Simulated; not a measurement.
# Ti2O: Zn on a Ti site

Aim: put Zn on a Ti site into a supercell of Ti2O, relax it, and see where its spin, its levels and any extra charge sit.

Program: an electronic-structure code. Level of theory: DFT PBE, scalar-relativistic, plane waves, PAW. These are calculated values, not measurements.

## 1. Starting point

It takes space group P-3m1 (No. 164, trigonal). Conventional cell: a = 2.919 Å, b = 2.919 Å, c = 4.713 Å, α = 90.00°, β = 90.00°, γ = 120.00°. Ti (site symmetry 3m) has 3 O at 2.14 Å as nearest neighbours. O (site symmetry -3m) is surrounded by 6 Ti at 2.14 Å.

As a file:

```
Ti O
1.0
     8.75820    0.00000    0.00000
    -4.37910    7.58482    0.00000
     0.00000    0.00000    9.42600
Ti O
36 18
Direct
  0.22222 0.11111 0.13937
  0.22222 0.11111 0.63937
  0.22222 0.44444 0.13937
  0.22222 0.44444 0.63937
  0.22222 0.77778 0.13937
  0.22222 0.77778 0.63937
  0.55556 0.11111 0.13937
  0.55556 0.11111 0.63937
  0.55556 0.44444 0.13937
  0.55556 0.44444 0.63937
  0.55556 0.77778 0.13937
  0.55556 0.77778 0.63937
  0.88889 0.11111 0.13937
  0.88889 0.11111 0.63937
  0.88889 0.44444 0.13937
  0.88889 0.44444 0.63937
  0.88889 0.77778 0.13937
  0.88889 0.77778 0.63937
  0.11111 0.22222 0.36063
  0.11111 0.22222 0.86063
  0.11111 0.55556 0.36063
  0.11111 0.55556 0.86063
  0.11111 0.88889 0.36063
  0.11111 0.88889 0.86063
  0.44444 0.22222 0.36063
  0.44444 0.22222 0.86063
  0.44444 0.55556 0.36063
  0.44444 0.55556 0.86063
  0.44444 0.88889 0.36063
  0.44444 0.88889 0.86063
  0.77778 0.22222 0.36063
  0.77778 0.22222 0.86063
  0.77778 0.55556 0.36063
  0.77778 0.55556 0.86063
  0.77778 0.88889 0.36063
  0.77778 0.88889 0.86063
  0.00000 0.00000 0.00000
  0.00000 0.00000 0.50000
  0.00000 0.33333 0.00000
  0.00000 0.33333 0.50000
  0.00000 0.66667 0.00000
  0.00000 0.66667 0.50000
  0.33333 0.00000 0.00000
  0.33333 0.00000 0.50000
  0.33333 0.33333 0.00000
  0.33333 0.33333 0.50000
  0.33333 0.66667 0.00000
  0.33333 0.66667 0.50000
  0.66667 0.00000 0.00000
  0.66667 0.00000 0.50000
  0.66667 0.33333 0.00000
  0.66667 0.33333 0.50000
  0.66667 0.66667 0.00000
  0.66667 0.66667 0.50000
```

The runs take a perfect supercell of 54 atoms; the defect goes to fractional position (0.222, 0.111, 0.139).

## 2. The perfect supercell

input.yaml reads:

```yaml
crystal:
  lattice:
    - [8.7582, 0.0, 0.0]
    - [-4.3791, 7.584824, 0.0]
    - [0.0, 0.0, 9.426]
  atoms:
    - { symbol: Ti, position: [0.222222, 0.111111, 0.13937] }
    - { symbol: Ti, position: [0.222222, 0.111111, 0.63937] }
    - { symbol: Ti, position: [0.222222, 0.444444, 0.13937] }
    - { symbol: Ti, position: [0.222222, 0.444444, 0.63937] }
    - { symbol: Ti, position: [0.222222, 0.777778, 0.13937] }
    - { symbol: Ti, position: [0.222222, 0.777778, 0.63937] }
    - { symbol: Ti, position: [0.555556, 0.111111, 0.13937] }
    - { symbol: Ti, position: [0.555556, 0.111111, 0.63937] }
    - { symbol: Ti, position: [0.555556, 0.444444, 0.13937] }
    - { symbol: Ti, position: [0.555556, 0.444444, 0.63937] }
    - { symbol: Ti, position: [0.555556, 0.777778, 0.13937] }
    - { symbol: Ti, position: [0.555556, 0.777778, 0.63937] }
    - { symbol: Ti, position: [0.888889, 0.111111, 0.13937] }
    - { symbol: Ti, position: [0.888889, 0.111111, 0.63937] }
    - { symbol: Ti, position: [0.888889, 0.444444, 0.13937] }
    - { symbol: Ti, position: [0.888889, 0.444444, 0.63937] }
    - { symbol: Ti, position: [0.888889, 0.777778, 0.13937] }
    - { symbol: Ti, position: [0.888889, 0.777778, 0.63937] }
    - { symbol: Ti, position: [0.111111, 0.222222, 0.36063] }
    - { symbol: Ti, position: [0.111111, 0.222222, 0.86063] }
    - { symbol: Ti, position: [0.111111, 0.555556, 0.36063] }
    - { symbol: Ti, position: [0.111111, 0.555556, 0.86063] }
    - { symbol: Ti, position: [0.111111, 0.888889, 0.36063] }
    - { symbol: Ti, position: [0.111111, 0.888889, 0.86063] }
    - { symbol: Ti, position: [0.444444, 0.222222, 0.36063] }
    - { symbol: Ti, position: [0.444444, 0.222222, 0.86063] }
    - { symbol: Ti, position: [0.444444, 0.555556, 0.36063] }
    - { symbol: Ti, position: [0.444444, 0.555556, 0.86063] }
    - { symbol: Ti, position: [0.444444, 0.888889, 0.36063] }
    - { symbol: Ti, position: [0.444444, 0.888889, 0.86063] }
    - { symbol: Ti, position: [0.777778, 0.222222, 0.36063] }
    - { symbol: Ti, position: [0.777778, 0.222222, 0.86063] }
    - { symbol: Ti, position: [0.777778, 0.555556, 0.36063] }
    - { symbol: Ti, position: [0.777778, 0.555556, 0.86063] }
    - { symbol: Ti, position: [0.777778, 0.888889, 0.36063] }
    - { symbol: Ti, position: [0.777778, 0.888889, 0.86063] }
    - { symbol: O, position: [0.0, 0.0, 0.0] }
    - { symbol: O, position: [0.0, 0.0, 0.5] }
    - { symbol: O, position: [0.0, 0.333333, 0.0] }
    - { symbol: O, position: [0.0, 0.333333, 0.5] }
    - { symbol: O, position: [0.0, 0.666667, 0.0] }
    - { symbol: O, position: [0.0, 0.666667, 0.5] }
    - { symbol: O, position: [0.333333, 0.0, 0.0] }
    - { symbol: O, position: [0.333333, 0.0, 0.5] }
    - { symbol: O, position: [0.333333, 0.333333, 0.0] }
    - { symbol: O, position: [0.333333, 0.333333, 0.5] }
    - { symbol: O, position: [0.333333, 0.666667, 0.0] }
    - { symbol: O, position: [0.333333, 0.666667, 0.5] }
    - { symbol: O, position: [0.666667, 0.0, 0.0] }
    - { symbol: O, position: [0.666667, 0.0, 0.5] }
    - { symbol: O, position: [0.666667, 0.333333, 0.0] }
    - { symbol: O, position: [0.666667, 0.333333, 0.5] }
    - { symbol: O, position: [0.666667, 0.666667, 0.0] }
    - { symbol: O, position: [0.666667, 0.666667, 0.5] }
basis:
  ecutwfc: 420
  fft_grid_basis: typed
kpoints:
  mp_grid: { grid: [3, 3, 1] }
hamiltonian:
  xc: pbe
  pseudopotentials: { kind: paw }
scf:
  occupations: { method: gaussian, width: 0.05 }
output:
  forces: true
  stress: false
  eigenvalues: true
  bader: false
  write_density: true
  volumetric_format: npy
```

Launch:

```sh
$ dft run input.yaml --threads 8 --pin off --max-ram 16384MiB --backend cpu --events-out ev --progress --plain --runs-dir out
```

Output, shortened:

```text
Warning: the atoms were moved onto the symmetric positions of the space group found under crystal.symmetry.tolerance 1.0e-5 (fractional; no operation is sought that the atoms, as they stand in a round, miss by more than twice it, and no atom is moved by as much as it), and the run uses [...]
Warning: RAYON_NUM_THREADS=8 ignored (pool sized by the plan → 8); use --threads N
[...]
Pseudopotentials: kind: paw
Pseudopotential: Ti, paw, valence charge 12, recommended cutoff 420 eV (normal), Ti.paw
Pseudopotential: O, paw, valence charge 6, recommended cutoff 420 eV (normal), O.paw
Functional definition: PBE
[...]
Crystal: 54 atoms, lattice volume = 626.164 Å³
Basis set: ecut = 420 eV, 12253 PW (Γ), exchange–correlation on 120×120×128 points (8 copies of the dense FFT grid, shifted against one another)
[...]
SCF iter   1: F=—  HF=-100252.890451 eV  |F-HF|=—  |Δ(HF+E_count)|=         —  Δρ=7.49e-3  dr2=3.80e-1  ethr=1.77e-3  ⟨swp⟩=5.7  Hψ=3759  notcnv=0
[...]
SCF iter   7: F=-100252.818012 eV  HF=-100252.818012 eV  |F-HF|=3.51e-8  |Δ(HF+E_count)|=   9.23e-8  Δρ=3.70e-6  dr2=6.62e-8  ethr=1.85e-11  ⟨swp⟩=9.7  Hψ=4235  notcnv=0
[...]
SCF converged after 7 iterations
Free energy (F): -100252.818012 eV
[...]
E sigma→0 (E₀):  -100252.808170 eV
Entropy (-TS):   -0.019683 eV (-0.365 meV/atom)
Fermi energy:    15.992234 eV
[...]
--- Forces (eV/Å), atoms counted from 1 ---
  atom   1  Ti    -0.00000000    -0.00000000    -1.11272887
  atom   2  Ti    -0.00000000    -0.00000000    -1.11272887
  atom   3  Ti    -0.00000000    -0.00000000    -1.11272887
  atom   4  Ti    -0.00000000    -0.00000000    -1.11272887
  atom   5  Ti    -0.00000000    -0.00000000    -1.11272887
  atom   6  Ti    -0.00000000    -0.00000000    -1.11272887
  atom   7  Ti    -0.00000000    -0.00000000    -1.11272887
  atom   8  Ti    -0.00000000    -0.00000000    -1.11272887
[...]
--- Band table (eV) ---
[...]
```

It took 5.4 s on 8 threads of Intel Xeon Platinum 8259CL at 2.50GHz (Skylake/Cascade Lake), shared host; peak memory 3.2 GiB.

## 3. Relaxing the defect cell


input.yaml reads:

```yaml
crystal:
  lattice:
    - [8.7582, 0.0, 0.0]
    - [-4.3791, 7.584824, 0.0]
    - [0.0, 0.0, 9.426]
  atoms:
    - { symbol: Zn, position: [0.2229579428, 0.1125442969, 0.1425862816], spin: 0.5 }
    - { symbol: Ti, position: [0.222222, 0.111111, 0.63937] }
    - { symbol: Ti, position: [0.2218990509, 0.4409366625, 0.1356090335] }
    - { symbol: Ti, position: [0.222222, 0.444444, 0.63937] }
    - { symbol: Ti, position: [0.2176308869, 0.7733642758, 0.1325069727] }
    - { symbol: Ti, position: [0.222222, 0.777778, 0.63937] }
    - { symbol: Ti, position: [0.5619659861, 0.1146727681, 0.1424360728] }
    - { symbol: Ti, position: [0.555556, 0.111111, 0.63937] }
    - { symbol: Ti, position: [0.5558424558, 0.4420671038, 0.1381983599] }
    - { symbol: Ti, position: [0.555556, 0.444444, 0.63937] }
    - { symbol: Ti, position: [0.555556, 0.777778, 0.13937] }
    - { symbol: Ti, position: [0.555556, 0.777778, 0.63937] }
    - { symbol: Ti, position: [0.8912652672, 0.1098445427, 0.1428433461] }
    - { symbol: Ti, position: [0.888889, 0.111111, 0.63937] }
    - { symbol: Ti, position: [0.888889, 0.444444, 0.13937] }
    - { symbol: Ti, position: [0.888889, 0.444444, 0.63937] }
    - { symbol: Ti, position: [0.8850604385, 0.7726711635, 0.140562138] }
    - { symbol: Ti, position: [0.888889, 0.777778, 0.63937] }
    - { symbol: Ti, position: [0.10912535, 0.2246216169, 0.3603380897] }
    - { symbol: Ti, position: [0.1152322634, 0.2291113163, 0.8545190878] }
    - { symbol: Ti, position: [0.111111, 0.555556, 0.36063] }
    - { symbol: Ti, position: [0.111111, 0.555556, 0.86063] }
    - { symbol: Ti, position: [0.1010084053, 0.883115425, 0.3621954714] }
    - { symbol: Ti, position: [0.1067651447, 0.8838806749, 0.8623709366] }
    - { symbol: Ti, position: [0.4516415181, 0.2197102234, 0.3645675955] }
    - { symbol: Ti, position: [0.4399902327, 0.2248864638, 0.8627759527] }
    - { symbol: Ti, position: [0.444444, 0.555556, 0.36063] }
    - { symbol: Ti, position: [0.444444, 0.555556, 0.86063] }
    - { symbol: Ti, position: [0.444444, 0.888889, 0.36063] }
    - { symbol: Ti, position: [0.444444, 0.888889, 0.86063] }
    - { symbol: Ti, position: [0.777778, 0.222222, 0.36063] }
    - { symbol: Ti, position: [0.777778, 0.222222, 0.86063] }
    - { symbol: Ti, position: [0.777778, 0.555556, 0.36063] }
    - { symbol: Ti, position: [0.777778, 0.555556, 0.86063] }
    - { symbol: Ti, position: [0.777778, 0.888889, 0.36063] }
    - { symbol: Ti, position: [0.777778, 0.888889, 0.86063] }
    - { symbol: O, position: [0.0009895301, 0.0096095547, 0.0005475029], spin: 0.5 }
    - { symbol: O, position: [0.0, 0.0, 0.5] }
    - { symbol: O, position: [0.0, 0.333333, 0.0] }
    - { symbol: O, position: [0.0, 0.333333, 0.5] }
    - { symbol: O, position: [0.0, 0.666667, 0.0] }
    - { symbol: O, position: [0.0, 0.666667, 0.5] }
    - { symbol: O, position: [0.3286358326, -0.0052675845, 0.0071908966], spin: 0.5 }
    - { symbol: O, position: [0.333333, 0.0, 0.5] }
    - { symbol: O, position: [0.334321574, 0.3354110119, 0.0001914241], spin: 0.5 }
    - { symbol: O, position: [0.333333, 0.333333, 0.5] }
    - { symbol: O, position: [0.333333, 0.666667, 0.0] }
    - { symbol: O, position: [0.333333, 0.666667, 0.5] }
    - { symbol: O, position: [0.666667, 0.0, 0.0] }
    - { symbol: O, position: [0.666667, 0.0, 0.5] }
    - { symbol: O, position: [0.666667, 0.333333, 0.0] }
    - { symbol: O, position: [0.666667, 0.333333, 0.5] }
    - { symbol: O, position: [0.666667, 0.666667, 0.0] }
    - { symbol: O, position: [0.666667, 0.666667, 0.5] }
magnetization:
  spin_polarized: true
basis:
  ecutwfc: 420
  fft_grid_basis: typed
kpoints:
  mp_grid: { grid: [3, 3, 1] }
hamiltonian:
  xc: pbe
  pseudopotentials: { kind: paw }
scf:
  occupations: { method: gaussian, width: 0.05 }
output:
  forces: true
  stress: false
  eigenvalues: false
  bader: false
  write_density: false
  volumetric_format: npy
  populations: true
relax:
  adjacent_minimum: "off"
  max_steps: 30
  f_tol: 0.05
```

Launch:

```sh
$ dft run input.yaml --threads 8 --pin off --max-ram 16384MiB --backend cpu --events-out ev --progress --plain --runs-dir out
```

Output:

```text
settings of this run that can trade accuracy for cost: output.eigenvalues: false. Do not mix this run's numbers with those of runs without the same settings; the input reference describes each key
Warning: RAYON_NUM_THREADS=8 ignored (pool sized by the plan → 8); use --threads N
Engine: dft, x86_64-unknown-linux-gnu
Pseudopotentials: kind: paw
Pseudopotential: Zn, paw, valence charge 12, recommended cutoff 420 eV (normal), Zn.paw
Pseudopotential: Ti, paw, valence charge 12, recommended cutoff 420 eV (normal), Ti.paw
Pseudopotential: O, paw, valence charge 6, recommended cutoff 420 eV (normal), O.paw
Functional definition: PBE
  parameter kappa = 0.804
  parameter beta = 0.06672455060314922
  exchange = pbe_x(kappa = kappa, mu = beta*pi^2/3)
  correlation = pbe_c(beta = beta)
Crystal: 54 atoms, lattice volume = 626.164 Å³
Basis set: ecut = 420 eV, 12253 PW (Γ), exchange–correlation on 120×120×128 points (8 copies of the dense FFT grid, shifted against one another)
Bands: 326, of which v1, the nominal top of the filled ones, is band 270 counted from 1 (269 counted from 0)
Symmetry: 1 space group operations
Space group: P1 (ITA 1), of the structure as read, at distance tolerance 8.6e-5 Å
Magnetic group: BNS 1.1 (UNI 1), of the structure as read, at distance tolerance 8.6e-5 Å
k-points: 5 of 9 (time reversal used)
Non-local potential: Zn, projectors of the file, l = 0: 2, l = 1: 2, l = 2: 3, l = 3: 1
Non-local potential: Ti, projectors of the file, l = 0: 3, l = 1: 2, l = 2: 3, l = 3: 1
Non-local potential: O, projectors of the file, l = 0: 2, l = 1: 2, l = 2: 1
PAW form: soft (Blöchl's): semilocal exchange-correlation on the pseudo side does not see the compensation charge
PAW one-centre angular grid: Zn, 590 points (default); XC on 64 Gauss nodes
PAW one-centre angular grid: Ti, 590 points (default); XC on 64 Gauss nodes
PAW one-centre angular grid: O, 110 points (default); XC on 64 Gauss nodes
Initial density: superposition of atomic densities (chi_scale 0.1, normalization cell, long waves kept (reshape's long-wave potential 0.14 eV rms))
Starting moments: Σ|m| = 2 μB on 4 of 54 sites
Initial wavefunctions: pseudopotential atomic-orbital guess
Functional: x = pbe(κ = 0.804, μ = 0.2195149727645171), c = pbe(β = 0.06672455060314922)
SCF iter   1: F=—  HF=-101155.384977 eV  |F-HF|=—  |Δ(HF+E_count)|=         —  Δρ=1.02e-1 (↑1.02e-1 ↓9.68e-2)  dr2=5.00e2  dr2_m=6.26e-1  M=0.442 μB ∫|m|=1.044 μB  β_m=0.30  ethr=3.10e-3  ⟨swp⟩=5.0  Hψ=12638  notcnv=0  defer=4
Mixer restart at iter 1: flushing history
preconditioner: auto → Kerker (q_TF=auto, 2.662 Å⁻¹)  [metal: Δε(μ)=0.011 eV  Ē_g=6.269 eV  σ=0.050 eV  W_gap=0.13  n_scr=210 (ndim 8)  ℏωp=23.9 eV  f_vac=0.000  D(μ)=26.87/eV (n_scr^D=212)]
spin=Collinear: Kerker preconditioning applied to the charge; magnetization (m = ρ↑ − ρ↓) channel mixes plain (no charge-response kernel on spin).
SCF iter   2: F=—  HF=-101100.705753 eV  |F-HF|=—  |Δ(HF+E_count)|=    5.47e1  Δρ=3.87e-2 (↑3.87e-2 ↓3.48e-2)  dr2=1.33e2  dr2_m=4.20e-1  M=0.289 μB ∫|m|=0.682 μB  β_m=0.37  ethr=3.10e-3  ⟨swp⟩=4.0  Hψ=6255  notcnv=0  defer=448
SCF iter   3: F=—  HF=-101082.191295 eV  |F-HF|=—  |Δ(HF+E_count)|=    1.85e1  Δρ=2.40e-2 (↑2.40e-2 ↓2.39e-2)  dr2=5.91e1  dr2_m=1.65e-1  M=0.228 μB ∫|m|=0.452 μB  β_m=0.57  ethr=3.10e-3  ⟨swp⟩=2.1  Hψ=5029  notcnv=0  defer=486
SCF iter   4: F=—  HF=-101071.152965 eV  |F-HF|=—  |Δ(HF+E_count)|=    1.10e1  Δρ=1.43e-2 (↑1.43e-2 ↓1.42e-2)  dr2=1.05e1  dr2_m=3.45e-3  M=0.052 μB ∫|m|=0.154 μB  β_m=0.54  ethr=3.10e-3  ⟨swp⟩=4.0  Hψ=6463  notcnv=0  defer=490
SCF iter   5: F=—  HF=-101069.717027 eV  |F-HF|=—  |Δ(HF+E_count)|=    1.44e0  Δρ=8.61e-3 (↑8.57e-3 ↓8.61e-3)  dr2=3.28e0  dr2_m=8.69e-3  M=0.073 μB ∫|m|=0.133 μB  β_m=0.50  ethr=1.94e-3  ⟨swp⟩=3.6  Hψ=6244  notcnv=0  defer=490
SCF iter   6: F=—  HF=-101069.587157 eV  |F-HF|=—  |Δ(HF+E_count)|=   1.30e-1  Δρ=3.24e-3 (↑3.04e-3 ↓3.24e-3)  dr2=2.90e-1  dr2_m=3.70e-3  M=0.044 μB ∫|m|=0.101 μB  β_m=0.60  ethr=6.08e-4  ⟨swp⟩=2.6  Hψ=3800  notcnv=0  defer=490
[... 128 lines left out ...]
    - { symbol: Ti, position: [0.4460899488418053, 0.5591604439490748, 0.8635101774922705] }
    - { symbol: Ti, position: [0.4442282152928422, 0.8887536692687171, 0.36606397481600506] }
    - { symbol: Ti, position: [0.4460878220984849, 0.8869190973017159, 0.8634991079072266] }
    - { symbol: Ti, position: [0.7775344746439176, 0.2220969760918657, 0.3639970226806001] }
    - { symbol: Ti, position: [0.7772190335737362, 0.22144678328090356, 0.8679033917452565] }
    - { symbol: Ti, position: [0.7775436575768675, 0.555452915772676, 0.3639958462989942] }
    - { symbol: Ti, position: [0.7772257020405919, 0.5557953709313411, 0.8678955609950153] }
    - { symbol: Ti, position: [0.7775211769018932, 0.8887721059485413, 0.3660628444057169] }
    - { symbol: Ti, position: [0.7738302043623231, 0.8869270232161992, 0.8634942705293579] }
    - { symbol: O, position: [-0.006010155352538418, -0.0030263559868272416, -0.008078580966757896] }
    - { symbol: O, position: [-0.0007853742517544765, -0.00039283619657711426, 0.5005595319516017] }
    - { symbol: O, position: [0.0008848123923699547, 0.3321186139394338, 6.48374257126423e-5] }
    - { symbol: O, position: [-0.0012884425756732043, 0.3342865366285163, 0.5007133928247849] }
    - { symbol: O, position: [0.0008778547642367962, 0.668716142410157, 4.6565731490117934e-5] }
    - { symbol: O, position: [-0.0012907897718597572, 0.6643881421498227, 0.5007114193474786] }
    - { symbol: O, position: [0.33601807010281676, -0.00300329854772449, -0.008051907050147127] }
    - { symbol: O, position: [0.3334101046579871, -0.00040295626236912013, 0.5005702694891516] }
    - { symbol: O, position: [0.33601553685745694, 0.33898105027052994, -0.008045704418250156] }
    - { symbol: O, position: [0.33342039467177076, 0.3337946514354604, 0.5005666752856048] }
    - { symbol: O, position: [0.3315498818678432, 0.6657567815281804, 0.0007111592493306379] }
    - { symbol: O, position: [0.3315102014918719, 0.665737285507654, 0.4992519080850763] }
    - { symbol: O, position: [0.6672495142180578, 0.001468496493177125, 0.0006950585657407747] }
    - { symbol: O, position: [0.6672742452654568, 0.0015015028000634806, 0.499248538806992] }
    - { symbol: O, position: [0.664297638558101, 0.3321262645528031, 4.6076523639905075e-5] }
    - { symbol: O, position: [0.6685982223112119, 0.3342791432792659, 0.5007135825299456] }
    - { symbol: O, position: [0.66725144033178, 0.6657569504690403, 0.0007055136362627305] }
    - { symbol: O, position: [0.6672621282302107, 0.6657294278623229, 0.4992449256479285] }
--- Löwdin populations: 54 sites ---
  site symbol       q [e]    m [muB]
     0     Zn     10.9168     0.0000
     1     Ti     11.5380     0.0000
     2     Ti     11.5514    -0.0000
     3     Ti     11.5378    -0.0000
     4     Ti     11.5513    -0.0000
     5     Ti     11.5378    -0.0000
     6     Ti     11.5513    -0.0000
     7     Ti     11.5378    -0.0000
     8     Ti     11.5514    -0.0000
     9     Ti     11.5378    -0.0000
    10     Ti     11.5229     0.0000
    11     Ti     11.5394     0.0000
    12     Ti     11.5514    -0.0000
    13     Ti     11.5378    -0.0000
    14     Ti     11.5331     0.0000
    15     Ti     11.5279    -0.0000
    16     Ti     11.5513    -0.0000
    17     Ti     11.5379    -0.0000
    18     Ti     11.6189     0.0000
    19     Ti     11.4919    -0.0000
    20     Ti     11.5409    -0.0000
    21     Ti     11.5289     0.0000
    22     Ti     11.6189     0.0000
    23     Ti     11.4919    -0.0000
    24     Ti     11.6188     0.0000
    25     Ti     11.4919    -0.0000
    26     Ti     11.5436    -0.0000
    27     Ti     11.5269    -0.0000
    28     Ti     11.5436    -0.0000
    29     Ti     11.5269    -0.0000
    30     Ti     11.5409    -0.0000
    31     Ti     11.5289     0.0000
    32     Ti     11.5409    -0.0000
    33     Ti     11.5289     0.0000
    34     Ti     11.5437    -0.0000
    35     Ti     11.5269    -0.0000
    36      O      6.7293     0.0000
    37      O      6.6855    -0.0000
    38      O      6.6863    -0.0000
    39      O      6.6816    -0.0000
    40      O      6.6863    -0.0000
    41      O      6.6816    -0.0000
    42      O      6.7294     0.0000
    43      O      6.6856    -0.0000
    44      O      6.7294     0.0000
    45      O      6.6856    -0.0000
    46      O      6.6925     0.0000
    47      O      6.6892     0.0000
    48      O      6.6925     0.0000
    49      O      6.6892     0.0000
    50      O      6.6863    -0.0000
    51      O      6.6816    -0.0000
    52      O      6.6925     0.0000
    53      O      6.6892     0.0000
  spilling = 0.008592 (of n_electrons = 540.000000)
settings of this run that can trade accuracy for cost: output.eigenvalues: false. Do not mix this run's numbers with those of runs without the same settings; the input reference describes each key
```

It took 3.7 min on 8 threads of Intel Xeon Platinum 8259CL at 2.50GHz (Skylake/Cascade Lake), shared host; peak memory 7.3 GiB.

| step | energy from step 1 (eV) | largest force component (eV/Å) |
| --- | --- | --- |
| 1 | 0.000 | 2.009 |
| 2 | -1.480 | 1.534 |
| 3 | -1.820 | 0.362 |
| 4 | -1.879 | 0.138 |
| 5 | -1.881 | 0.012 |

(Continued in part 2 of 3.)
